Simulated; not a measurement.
**GaPN (quartet): PBE, r2SCAN, PBE0, B3LYP, wB97M-V, B2PLYP over vertical spin and charge gaps and displaced geometries, cc-pVDZ**

Aim: run GaPN (quartet) with these functionals over vertical spin and charge gaps and displaced geometries, and hold them against the top wave-function level at the same points.

Method: cc-pVDZ, all electrons in the functionals, frozen cores in the correlation of double hybrids and RPA; program: unnamed code, Gaussian basis.

To be run: PBE, r2SCAN, PBE0, B3LYP, wB97M-V, B2PLYP, at charge 0, quartet; charge 0, doublet; charge 0, sextet; charge 1, triplet; charge 1, quintet; displaced geometry v1; displaced geometry v2 (not every functional at every point).

35 further runs of the same task are left out: 8 for a known fault of the program, 12 that didn't finish, 15 set aside as unsound or not needed. Runs told in other sessions of the task aren't counted.

### 1 What is computed

The geometry is a PBE0/def2-TZVP stationary point (not a proven minimum). No spin-orbit coupling is included. The filled d shell of Ga may be among the frozen orbitals whatever the setting's name suggests.

3 atoms, charge 0, spin multiplicity 4.

Atoms are counted from 1 here; the program's logs count them from 0.

Bond lengths: N1–Ga2 1.836 Å, Ga2–P3 2.174 Å. Angles: N1–Ga2–P3 180.0°.

As a file:

| atom | x (Å) | y (Å) | z (Å) |
| --- | --- | --- | --- |
| N1 | 0.00000 | 0.00000 | -1.94890 |
| Ga2 | 0.00000 | 0.00000 | -0.11250 |
| P3 | 0.00000 | 0.00000 | 2.06140 |

No dispersion term is added; wB97M-V holds VV10 nonlocal correlation. B3LYP takes the VWN-RPA correlation.

The geometry shown and the zero of energy belong to the point charge 0, quartet. The yardstick, UCCSD(T), and other wave-function levels (R restricted, U unrestricted, valence and pair active spaces) come from earlier runs.

### 2 PBE, charge 0, quartet

in.yaml reads:

```yaml
crystal:
  periodic: [false, false, false]
  atoms:
    - {symbol: N, position_ang: [0.000000, 0.000000, -1.948900]}
    - {symbol: Ga, position_ang: [0.000000, 0.000000, -0.112500]}
    - {symbol: P, position_ang: [0.000000, 0.000000, 2.061400]}
basis:
  gaussian: {orbitals: cc-pVDZ}
magnetization: {spin_polarized: true, initial_magnetization: 3}
hamiltonian: {xc: {name: PBE}}
output: {orbitals: {seedname: orbitals}}
```

Command:

```bash
dft run in.yaml --threads 1 --pin off --events-out ev --progress --plain --max-ram 2393MiB
```

Standard output (excerpt; [...] marks lines left out):

```text
Functional definition: PBE
  name "PBE"
  cite "Perdew, Burke & Ernzerhof, Phys. Rev. Lett. 77, 3865 (1996) doi:10.1103/PhysRevLett.77.3865"
  parent pbe
[...]
652 factors; integrals over basis functions are off by at most 6.2e-4 eV
[...]
mean field -63137.64945925 eV, -2320.2658213915 hartree, gradient 3.6e-5 eV, S^2 3.784570; 11 other end points of the search recorded, 0 dependent functions left out
reference -63137.64949187 eV, -2320.2658225904 hartree; 28, 25 occupied and 31, 34 virtual orbitals, 652 factors
Total energy: -63137.64949187 eV, -2320.2658225904 hartree
```

Wall time 19 s (1 thread of AMD EPYC 7R43, shared host).

From the report: ⟨S²⟩ of the determinant 3.785 (pure quartet: 3.75).

### 3 PBE, charge 0, sextet

Edit in.yaml of step 2 so:

```diff
@@ -8,3 +8,3 @@
   gaussian: {orbitals: cc-pVDZ}
-magnetization: {spin_polarized: true, initial_magnetization: 3}
+magnetization: {spin_polarized: true, initial_magnetization: 5}
 hamiltonian: {xc: {name: PBE}}
```

The command is unchanged.

Standard output (excerpt; [...] marks lines left out):

```text
Functional definition: PBE
  name "PBE"
  cite "Perdew, Burke & Ernzerhof, Phys. Rev. Lett. 77, 3865 (1996) doi:10.1103/PhysRevLett.77.3865"
  parent pbe
[...]
652 factors; integrals over basis functions are off by at most 6.2e-4 eV
[...]
mean field -63134.49112158 eV, -2320.1497546231 hartree, gradient 1.1e-5 eV, S^2 8.755077; 10 other end points of the search recorded, 0 dependent functions left out
reference -63134.49115664 eV, -2320.1497559115 hartree; 29, 24 occupied and 30, 35 virtual orbitals, 652 factors
Total energy: -63134.49115664 eV, -2320.1497559115 hartree
```

Wall time 11 s (1 thread of AMD EPYC 7R43, shared host).

From the report: ⟨S²⟩ of the determinant 8.755 (pure sextet: 8.75).

From charge 0, quartet: +3.158 eV.

### 4 PBE, charge 1, quintet

Edit in.yaml of step 3 so:

```diff
@@ -8,3 +8,4 @@
   gaussian: {orbitals: cc-pVDZ}
-magnetization: {spin_polarized: true, initial_magnetization: 5}
+total_charge: 1
+magnetization: {spin_polarized: true, initial_magnetization: 4}
 hamiltonian: {xc: {name: PBE}}
```

Same command.

Standard output (excerpt; [...] marks lines left out):

```text
Functional definition: PBE
  name "PBE"
  cite "Perdew, Burke & Ernzerhof, Phys. Rev. Lett. 77, 3865 (1996) doi:10.1103/PhysRevLett.77.3865"
  parent pbe
[...]
652 factors; integrals over basis functions are off by at most 6.2e-4 eV
[...]
mean field -63129.08131994 eV, -2319.9509480795 hartree, gradient 3.5e-5 eV, S^2 6.007923; 4 other end points of the search recorded, 0 dependent functions left out
reference -63129.08135688 eV, -2319.9509494370 hartree; 28, 24 occupied and 31, 35 virtual orbitals, 652 factors
Total energy: -63129.08135688 eV, -2319.9509494370 hartree
```

Wall time 6 s (1 thread of AMD EPYC 7R43, shared host).

From the report: ⟨S²⟩ of the determinant 6.008 (pure quintet: 6.00).

From charge 0, quartet: +8.568 eV.

### 5 PBE, displaced geometry v1

in.yaml reads:

```yaml
crystal:
  periodic: [false, false, false]
  atoms:
    - {symbol: N, position_ang: [-0.015433, -0.009008, -1.927260]}
    - {symbol: Ga, position_ang: [-0.016266, -0.025151, -0.102013]}
    - {symbol: P, position_ang: [0.031698, 0.034159, 2.029273]}
basis:
  gaussian: {orbitals: cc-pVDZ}
magnetization: {spin_polarized: true, initial_magnetization: 3}
hamiltonian: {xc: {name: PBE}}
output: {orbitals: {seedname: orbitals}}
```

Same command.

Standard output (excerpt; [...] marks lines left out):

```text
Functional definition: PBE
  name "PBE"
  cite "Perdew, Burke & Ernzerhof, Phys. Rev. Lett. 77, 3865 (1996) doi:10.1103/PhysRevLett.77.3865"
  parent pbe
[...]
652 factors; integrals over basis functions are off by at most 6.7e-4 eV
[...]
mean field -63137.59701940 eV, -2320.2638942628 hartree, gradient 1.6e-6 eV, S^2 3.782520; 8 other end points of the search recorded, 0 dependent functions left out
reference -63137.59705201 eV, -2320.2638954610 hartree; 28, 25 occupied and 31, 34 virtual orbitals, 652 factors
Total energy: -63137.59705201 eV, -2320.2638954610 hartree
```

Run time: 31 s. Hardware: 1 thread of AMD EPYC 7R43, shared host.

From the report: ⟨S²⟩ of the determinant 3.783 (pure quartet: 3.75).

From charge 0, quartet: +0.052 eV.

### 6 PBE, displaced geometry v2

in.yaml reads:

```yaml
crystal:
  periodic: [false, false, false]
  atoms:
    - {symbol: N, position_ang: [0.084376, 0.005225, -1.953902]}
    - {symbol: Ga, position_ang: [-0.080498, 0.013599, -0.105909]}
    - {symbol: P, position_ang: [-0.003878, -0.018825, 2.059811]}
basis:
  gaussian: {orbitals: cc-pVDZ}
magnetization: {spin_polarized: true, initial_magnetization: 3}
hamiltonian: {xc: {name: PBE}}
output: {orbitals: {seedname: orbitals}}
```

Launched as before.

Standard output (excerpt; [...] marks lines left out):

```text
Functional definition: PBE
  name "PBE"
  cite "Perdew, Burke & Ernzerhof, Phys. Rev. Lett. 77, 3865 (1996) doi:10.1103/PhysRevLett.77.3865"
  parent pbe
[...]
652 factors; integrals over basis functions are off by at most 6.2e-4 eV
[...]
mean field -63137.63718245 eV, -2320.2653702273 hartree, gradient 1.4e-6 eV, S^2 3.785446; 9 other end points of the search recorded, 0 dependent functions left out
reference -63137.63721507 eV, -2320.2653714262 hartree; 28, 25 occupied and 31, 34 virtual orbitals, 652 factors
Total energy: -63137.63721507 eV, -2320.2653714262 hartree
```

It took 31 s on 1 thread of AMD EPYC 7R43, shared host.

From the report: ⟨S²⟩ of the determinant 3.785 (pure quartet: 3.75).

From charge 0, quartet: +0.012 eV.

### 7 r2SCAN, charge 0, quartet

in.yaml reads:

```yaml
crystal:
  periodic: [false, false, false]
  atoms:
    - {symbol: N, position_ang: [0.000000, 0.000000, -1.948900]}
    - {symbol: Ga, position_ang: [0.000000, 0.000000, -0.112500]}
    - {symbol: P, position_ang: [0.000000, 0.000000, 2.061400]}
basis:
  gaussian: {orbitals: cc-pVDZ}
magnetization: {spin_polarized: true, initial_magnetization: 3}
hamiltonian: {xc: {name: r2SCAN}}
```

Same command.

Standard output (excerpt; [...] marks lines left out):

```text
Functional definition: r2SCAN
  name "r2SCAN"
  cite "Furness, Kaplan, Ning, Perdew & Sun, J. Phys. Chem. Lett. 11, 8208 (2020) doi:10.1021/acs.jpclett.0c02405"
  cite "Furness, Kaplan, Ning, Perdew & Sun, J. Phys. Chem. Lett. 11, 9248 (2020) doi:10.1021/acs.jpclett.0c03077"
  parent r2scan
[...]
652 factors; integrals over basis functions are off by at most 6.2e-4 eV
[...]
mean field -63149.69848443 eV, -2320.7086148999 hartree, gradient 2.0e-5 eV, S^2 3.828071; 7 other end points of the search recorded, 0 dependent functions left out
reference -63149.69849632 eV, -2320.7086153367 hartree; 28, 25 occupied and 31, 34 virtual orbitals, 652 factors
Total energy: -63149.69849632 eV, -2320.7086153367 hartree
```

Run time: 20 s. Hardware: 1 thread of AMD EPYC 7R43, shared host.

From the report: ⟨S²⟩ of the determinant 3.828 (pure quartet: 3.75).

### 8 r2SCAN, charge 0, sextet

Edit in.yaml of step 7 so:

```diff
@@ -8,3 +8,3 @@
   gaussian: {orbitals: cc-pVDZ}
-magnetization: {spin_polarized: true, initial_magnetization: 3}
+magnetization: {spin_polarized: true, initial_magnetization: 5}
 hamiltonian: {xc: {name: r2SCAN}}
```

Same command.

Standard output (excerpt; [...] marks lines left out):

```text
Functional definition: r2SCAN
  name "r2SCAN"
  cite "Furness, Kaplan, Ning, Perdew & Sun, J. Phys. Chem. Lett. 11, 8208 (2020) doi:10.1021/acs.jpclett.0c02405"
  cite "Furness, Kaplan, Ning, Perdew & Sun, J. Phys. Chem. Lett. 11, 9248 (2020) doi:10.1021/acs.jpclett.0c03077"
  parent r2scan
[...]
652 factors; integrals over basis functions are off by at most 6.2e-4 eV
[...]
mean field -63146.66771238 eV, -2320.5972360813 hartree, gradient 3.7e-6 eV, S^2 8.762997; 10 other end points of the search recorded, 0 dependent functions left out
reference -63146.66772413 eV, -2320.5972365130 hartree; 29, 24 occupied and 30, 35 virtual orbitals, 652 factors
Total energy: -63146.66772413 eV, -2320.5972365130 hartree
```

Run time: 38 s. Hardware: 1 thread of AMD EPYC 7R43, shared host.

From the report: ⟨S²⟩ of the determinant 8.763 (pure sextet: 8.75).

From charge 0, quartet: +3.031 eV.

### 9 r2SCAN, charge 1, quintet

Edit in.yaml of step 8 so:

```diff
@@ -8,3 +8,4 @@
   gaussian: {orbitals: cc-pVDZ}
-magnetization: {spin_polarized: true, initial_magnetization: 5}
+total_charge: 1
+magnetization: {spin_polarized: true, initial_magnetization: 4}
 hamiltonian: {xc: {name: r2SCAN}}
```

Same command.

Standard output (excerpt; [...] marks lines left out):

```text
Functional definition: r2SCAN
  name "r2SCAN"
  cite "Furness, Kaplan, Ning, Perdew & Sun, J. Phys. Chem. Lett. 11, 8208 (2020) doi:10.1021/acs.jpclett.0c02405"
  cite "Furness, Kaplan, Ning, Perdew & Sun, J. Phys. Chem. Lett. 11, 9248 (2020) doi:10.1021/acs.jpclett.0c03077"
  parent r2scan
[...]
652 factors; integrals over basis functions are off by at most 6.2e-4 eV
[...]
mean field -63141.20411188 eV, -2320.3964524662 hartree, gradient 3.1e-5 eV, S^2 6.016463; 5 other end points of the search recorded, 0 dependent functions left out
reference -63141.20412454 eV, -2320.3964529314 hartree; 28, 24 occupied and 31, 35 virtual orbitals, 652 factors
Total energy: -63141.20412454 eV, -2320.3964529314 hartree
```

It took 17 s on 1 thread of AMD EPYC 7R43, shared host.

From the report: ⟨S²⟩ of the determinant 6.016 (pure quintet: 6.00).

From charge 0, quartet: +8.494 eV.

### 10 r2SCAN, displaced geometry v1

in.yaml reads:

```yaml
crystal:
  periodic: [false, false, false]
  atoms:
    - {symbol: N, position_ang: [-0.015433, -0.009008, -1.927260]}
    - {symbol: Ga, position_ang: [-0.016266, -0.025151, -0.102013]}
    - {symbol: P, position_ang: [0.031698, 0.034159, 2.029273]}
basis:
  gaussian: {orbitals: cc-pVDZ}
magnetization: {spin_polarized: true, initial_magnetization: 3}
hamiltonian: {xc: {name: r2SCAN}}
```

The command is unchanged.

Standard output (excerpt; [...] marks lines left out):

```text
Functional definition: r2SCAN
  name "r2SCAN"
  cite "Furness, Kaplan, Ning, Perdew & Sun, J. Phys. Chem. Lett. 11, 8208 (2020) doi:10.1021/acs.jpclett.0c02405"
  cite "Furness, Kaplan, Ning, Perdew & Sun, J. Phys. Chem. Lett. 11, 9248 (2020) doi:10.1021/acs.jpclett.0c03077"
  parent r2scan
[...]
652 factors; integrals over basis functions are off by at most 6.7e-4 eV
[...]
mean field -63149.66669366 eV, -2320.7074466107 hartree, gradient 4.4e-6 eV, S^2 3.822706; 7 other end points of the search recorded, 0 dependent functions left out
reference -63149.66670556 eV, -2320.7074470479 hartree; 28, 25 occupied and 31, 34 virtual orbitals, 652 factors
Total energy: -63149.66670556 eV, -2320.7074470479 hartree
```

Run time: 74 s. Hardware: 1 thread of AMD EPYC 7R43, shared host.

From the report: ⟨S²⟩ of the determinant 3.823 (pure quartet: 3.75).

From charge 0, quartet: +0.032 eV.

### 11 r2SCAN, displaced geometry v2

in.yaml reads:

```yaml
crystal:
  periodic: [false, false, false]
  atoms:
    - {symbol: N, position_ang: [0.084376, 0.005225, -1.953902]}
    - {symbol: Ga, position_ang: [-0.080498, 0.013599, -0.105909]}
    - {symbol: P, position_ang: [-0.003878, -0.018825, 2.059811]}
basis:
  gaussian: {orbitals: cc-pVDZ}
magnetization: {spin_polarized: true, initial_magnetization: 3}
hamiltonian: {xc: {name: r2SCAN}}
```

Launched as before.

Standard output (excerpt; [...] marks lines left out):

```text
Functional definition: r2SCAN
  name "r2SCAN"
  cite "Furness, Kaplan, Ning, Perdew & Sun, J. Phys. Chem. Lett. 11, 8208 (2020) doi:10.1021/acs.jpclett.0c02405"
  cite "Furness, Kaplan, Ning, Perdew & Sun, J. Phys. Chem. Lett. 11, 9248 (2020) doi:10.1021/acs.jpclett.0c03077"
  parent r2scan
[...]
652 factors; integrals over basis functions are off by at most 6.2e-4 eV
[...]
mean field -63149.68650519 eV, -2320.7081746710 hartree, gradient 1.2e-6 eV, S^2 3.829530; 9 other end points of the search recorded, 0 dependent functions left out
reference -63149.68651708 eV, -2320.7081751078 hartree; 28, 25 occupied and 31, 34 virtual orbitals, 652 factors
Total energy: -63149.68651708 eV, -2320.7081751078 hartree
```

Run time: 76 s. Hardware: 1 thread of AMD EPYC 7R43, shared host.

From the report: ⟨S²⟩ of the determinant 3.830 (pure quartet: 3.75).

From charge 0, quartet: +0.012 eV.

### 12 PBE0, charge 0, quartet

in.yaml reads:

```yaml
crystal:
  periodic: [false, false, false]
  atoms:
    - {symbol: N, position_ang: [0.000000, 0.000000, -1.948900]}
    - {symbol: Ga, position_ang: [0.000000, 0.000000, -0.112500]}
    - {symbol: P, position_ang: [0.000000, 0.000000, 2.061400]}
basis:
  gaussian: {orbitals: cc-pVDZ}
magnetization: {spin_polarized: true, initial_magnetization: 3}
hamiltonian: {xc: {name: PBE0}}
output: {orbitals: {seedname: orbitals}}
```

Launched as before.

Standard output (excerpt; [...] marks lines left out):

```text
Functional definition: PBE0
  name "PBE0"
  cite "Adamo & Barone, J. Chem. Phys. 110, 6158 (1999) doi:10.1063/1.478522"
  cite "Perdew, Burke & Ernzerhof, Phys. Rev. Lett. 77, 3865 (1996) doi:10.1103/PhysRevLett.77.3865"
  parent pbe
[...]
652 factors; integrals over basis functions are off by at most 6.2e-4 eV
[...]
mean field -63139.28353356 eV, -2320.3258725150 hartree, gradient 6.3e-5 eV, S^2 3.839510; 5 other end points of the search recorded, 0 dependent functions left out
reference -63139.28355828 eV, -2320.3258734231 hartree; 28, 25 occupied and 31, 34 virtual orbitals, 652 factors
Total energy: -63139.28355828 eV, -2320.3258734231 hartree
```

It took 6.5 s on 1 thread of AMD EPYC 7R43, shared host.

From the report: ⟨S²⟩ of the determinant 3.840 (pure quartet: 3.75).

(Part 1 of 3 ends here.)
